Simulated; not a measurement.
**GaAsH2 (singlet): inputs that go wrong**

2 inputs are run for GaAsH2 (singlet) as typed; the log has to tell whether the result can be used and what must change.

Program: an electronic-structure code, Gaussian basis. Level of theory: the settings change from run to run. These are calculated values, not measurements.

22 further runs of the same task are left out: 6 for a known fault of the program, 8 that didn't finish, 8 set aside as unsound or not needed.

### Step 1. The geometry

The geometry is a PBE0/def2-TZVP stationary point (not a proven minimum). No spin-orbit coupling is included. 

4 atoms, charge 0, spin multiplicity 1.

Atoms are counted from 1 here; the program's logs count them from 0.

Bond lengths: Ga1–As2 2.555 Å, As2–H3 1.532 Å, As2–H4 1.532 Å. Angles: Ga1–As2–H3 83.4°, Ga1–As2–H4 83.4°, H3–As2–H4 90.9°.

Geometry (Å):

```xyz
4
charge 0, multiplicity 1
Ga   -0.01337    0.00000    1.33809
As    0.03999    0.00000   -1.21667
H    -1.02355   -1.09145   -1.06193
H    -1.02355    1.09146   -1.06193
```

### Step 2. Attempt 1

File in.yaml:

```yaml
crystal:
  periodic: [false, false, false]
  atoms:
    - {symbol: Ga, position_ang: [-0.013373, 0.000000, 1.338088]}
    - {symbol: As, position_ang: [0.039986, 0.000000, -1.216669]}
    - {symbol: H, position_ang: [-1.023554, -1.091450, -1.061932]}
    - {symbol: H, position_ang: [-1.023546, 1.091458, -1.061932]}
basis:
  gaussian: {orbitals: cc-pVDZ}
correlation: {method: fic_mrcisd_q, electrons: outside_noble_gas, active_space: {window: {electrons: 2, orbitals: 2}}}
magnetization: {spin_polarized: true, initial_magnetization: 0}
```

Launch:

```sh
dft run in.yaml --threads 1 --pin off --events-out ev --progress --plain --max-ram 2393MiB
```

Standard output:

```text
Error: invalid value for `correlation.active_space`: it starts from restricted Hartree–Fock orbitals; set hamiltonian.xc: hf without magnetization.spin_polarized
```

It took 0.03 s on 1 thread of Arm Neoverse V2, shared host.

What is wrong: The run was refused. An active space is asked on unrestricted orbitals. Cure: drop spin_polarized: true.

### Step 3. Attempt 2

File in.yaml:

```yaml
crystal:
  periodic: [false, false, false]
  atoms:
    - {symbol: Ga, position_ang: [-0.013373, 0.000000, 1.338088]}
    - {symbol: As, position_ang: [0.039986, 0.000000, -1.216669]}
    - {symbol: H, position_ang: [-1.023554, -1.091450, -1.061932]}
    - {symbol: H, position_ang: [-1.023546, 1.091458, -1.061932]}
basis:
  gaussian: {orbitals: cc-pVDZ}
magnetization: {spin_polarized: false}
correlation: {method: mp2, frozen_orbitals: {Ga: 20}}
accuracy: high
output: {forces: true}
```

Launched as before.

Standard output:

```text
Functional definition: HF
  name "HF"
  cite "Fock, Z. Phys. 61, 126 (1930) doi:10.1007/BF01340294"
  parent pbe
  exchange = exact_x
  correlation = 0
Error: "frozen_orbitals" has no count for As
```

Run time: 0.03 s. Hardware: 1 thread of Arm Neoverse V2, shared host.

Diagnosis: The run was refused. The frozen-orbital counts are incomplete or too large. Fix: leave frozen_orbitals out, or give each element a count that its core has.

### Step 4. Summary

| attempt | level | ended | cause | time |
| --- | --- | --- | --- | --- |
| 1 | MRCISD+Q(2,2)/cc-pVDZ | refused | an active space is asked on unrestricted orbitals | 0.03 s |
| 2 | MP2 on RHF/cc-pVDZ | refused | the frozen-orbital counts are incomplete or too large | 0.03 s |

2 refused.
